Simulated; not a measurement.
# CH3F2GaS: Born-Oppenheimer dynamics

Aim: follow CH3F2GaS for 30 steps with a Langevin thermostat (1000 K) and see how far bonds stretch and how energy moves between motion and potential.

Program: an electronic-structure code, Gaussian basis. Level of theory: PBE/6-31G* with D3(BJ) dispersion. These are calculated values, not measurements.

## 1. The geometry

The structure was relaxed beforehand with PBE0-D4 in a triple-zeta def2 set.

8 atoms, charge 0, spin multiplicity 1.

Atoms are counted from 1 here; the program's logs count them from 0.

Bond lengths: C1–S2 1.824 Å, C1–H6 1.087 Å, C1–H7 1.089 Å, C1–H8 1.088 Å, S2–Ga3 2.159 Å, Ga3–F4 1.745 Å, Ga3–F5 1.738 Å. Angles: S2–C1–H6 111.5°, S2–C1–H7 105.5°, S2–C1–H8 111.3°, H6–C1–H7 109.2°, H6–C1–H8 110.1°, H7–C1–H8 109.2°, C1–S2–Ga3 100.1°, S2–Ga3–F4 121.2°, S2–Ga3–F5 124.4°, F4–Ga3–F5 114.4°.

## 2. Dynamics

Contents of in.yaml:

```yaml
crystal:
  periodic: [false, false, false]
  atoms:
    - {symbol: C, position_ang: [-0.493918, -0.835999, 1.001404]}
    - {symbol: S, position_ang: [0.777904, 0.471511, 0.985806]}
    - {symbol: Ga, position_ang: [0.685090, 1.063497, -1.088010]}
    - {symbol: F, position_ang: [-0.409097, 0.286088, -2.202707]}
    - {symbol: F, position_ang: [1.661049, 2.315313, -1.795058]}
    - {symbol: H, position_ang: [-0.262081, -1.625938, 0.290951]}
    - {symbol: H, position_ang: [-0.477729, -1.246283, 2.010557]}
    - {symbol: H, position_ang: [-1.481219, -0.428189, 0.797056]}
basis:
  gaussian: {orbitals: "6-31G*"}
hamiltonian: {xc: {name: PBE}, dispersion: d3bj}
md: {timestep: 0.5 fs, n_steps: 30, ensemble: nvt_langevin, temperature: 1000, initial_velocities: maxwell_boltzmann, friction: 0.01, seed: 579}
```

Run with:

```console
$ dft run in.yaml --threads 4 --pin off --events-out ev --progress --plain --max-ram 10444MiB
```

The log of the run (excerpt; [...] marks lines left out):

```text
Functional definition: PBE
  name "PBE"
  cite "Perdew, Burke & Ernzerhof, Phys. Rev. Lett. 77, 3865 (1996) doi:10.1103/PhysRevLett.77.3865"
  parent pbe
[...]
1157 factors; their error is unknown
[...]
mean field -69708.91380331 eV, -2561.7553318729 hartree, gradient 4.7e-5 eV, S^2 0.000000; 0 other end points of the search recorded, 0 dependent functions left out
[...]
reference -69708.91385298 eV, -2561.7553336981 hartree; 37, 37 occupied and 68, 68 virtual orbitals, 1157 factors
md step     0: t =     0.00 fs  T =   875.0 K  F+E_penalty+E_count = -69709.07085087 eV  E_kin = 0.904820 eV  (28 SCF iters)
[...]
md step     7: t =     3.50 fs  T =   841.1 K  F+E_penalty+E_count = -69708.92582880 eV  E_kin = 0.869816 eV  (31 SCF iters)
[...]
md step    14: t =     7.00 fs  T =   777.3 K  F+E_penalty+E_count = -69708.81353224 eV  E_kin = 0.803828 eV  (31 SCF iters)
[...]
md step    21: t =    10.50 fs  T =   651.8 K  F+E_penalty+E_count = -69708.77100237 eV  E_kin = 0.674000 eV  (31 SCF iters)
[...]
md step    28: t =    14.00 fs  T =   681.1 K  F+E_penalty+E_count = -69708.70507770 eV  E_kin = 0.704334 eV  (31 SCF iters)
[...]
md step    29: t =    14.50 fs  T =   702.1 K  F+E_penalty+E_count = -69708.69676359 eV  E_kin = 0.726032 eV  (31 SCF iters)
[...]
md step    30: t =    15.00 fs  T =   689.4 K  F+E_penalty+E_count = -69708.68966860 eV  E_kin = 0.712893 eV  (29 SCF iters)
Total energy: -69708.68971829 eV, -2561.7470969003 hartree
Atom 0 at    -0.533126    -0.871598     0.980881 Å, force     0.394733    -0.059636    -0.096001 eV/Å
Atom 1 at     0.871801     0.462864     0.955868 Å, force    -0.467684    -1.341387     1.475819 eV/Å
Atom 2 at     0.690788     1.019398    -1.043702 Å, force     1.045569     1.596632    -1.094291 eV/Å
Atom 3 at    -0.414156     0.428579    -2.187824 Å, force    -1.467243    -1.060901    -1.043594 eV/Å
Atom 4 at     1.484736     2.290657    -1.993728 Å, force     0.221753    -0.102594     0.550804 eV/Å
Atom 5 at    -0.254604    -1.875180     0.475778 Å, force    -0.326139     1.624176     0.655043 eV/Å
Atom 6 at    -0.728747    -0.995723     2.061242 Å, force     0.281158    -0.282255    -0.121007 eV/Å
Atom 7 at    -1.456563    -0.398741     0.591666 Å, force     0.317852    -0.374035    -0.326774 eV/Å
Dipole moment:    -0.234163    -0.488498     0.611113 e Å
```

It took 11 s on 4 threads of AMD EPYC 9R05, shared host.

## 3. Frames and traces

Every 2 steps, with energies from the start:

| time (fs) | T (K) | potential (meV) | C1–H6 (Å) |
| --- | --- | --- | --- |
| 0.0 | 875 | 0.0 | 1.087 |
| 1.0 | 844 | 26.1 | 1.116 |
| 2.0 | 811 | 73.5 | 1.137 |
| 3.0 | 896 | 122.9 | 1.153 |
| 4.0 | 818 | 163.1 | 1.157 |
| 5.0 | 799 | 191.3 | 1.147 |
| 6.0 | 754 | 215.8 | 1.123 |
| 7.0 | 777 | 257.3 | 1.091 |
| 8.0 | 649 | 321.3 | 1.059 |
| 9.0 | 635 | 351.8 | 1.046 |
| 10.0 | 631 | 319.3 | 1.059 |
| 11.0 | 741 | 289.0 | 1.088 |
| 12.0 | 704 | 305.9 | 1.123 |
| 13.0 | 673 | 345.4 | 1.152 |
| 14.0 | 681 | 365.8 | 1.163 |
| 15.0 | 689 | 381.2 | 1.158 |

Positions (Å) and forces (eV/Å) at 15.0 fs:

```xyz
8

C    -0.533   -0.872    0.981    0.395   -0.060   -0.096
S     0.872    0.463    0.956   -0.468   -1.341    1.476
Ga    0.691    1.019   -1.044    1.046    1.597   -1.094
F    -0.414    0.429   -2.188   -1.467   -1.061   -1.044
F     1.485    2.291   -1.994    0.222   -0.103    0.551
H    -0.255   -1.875    0.476   -0.326    1.624    0.655
H    -0.729   -0.996    2.061    0.281   -0.282   -0.121
H    -1.457   -0.399    0.592    0.318   -0.374   -0.327
```

## 4. What came out

| quantity | value |
| --- | --- |
| length | 30 steps of 0.5 fs |
| temperature, first and last frame | 875, 689 K |
| temperature, second half | mean 668 K, from 601 to 741 K |
| swing of the potential | 381 meV |
| range of C1–H6 | 1.046 to 1.163 Å |

In words: From 875 K at the start the temperature swings between 601 and 896 K: with 8 atoms it has no steady value yet; energy flows between kinetic and potential parts, and any thermostat adds or takes heat. The first value differs from the one set because the log counts other degrees of freedom than the draw of velocities did. C1–H6 swings as far as any bond, by 0.12 Å; no bond breaks. A run of 15 fs gives no averages.
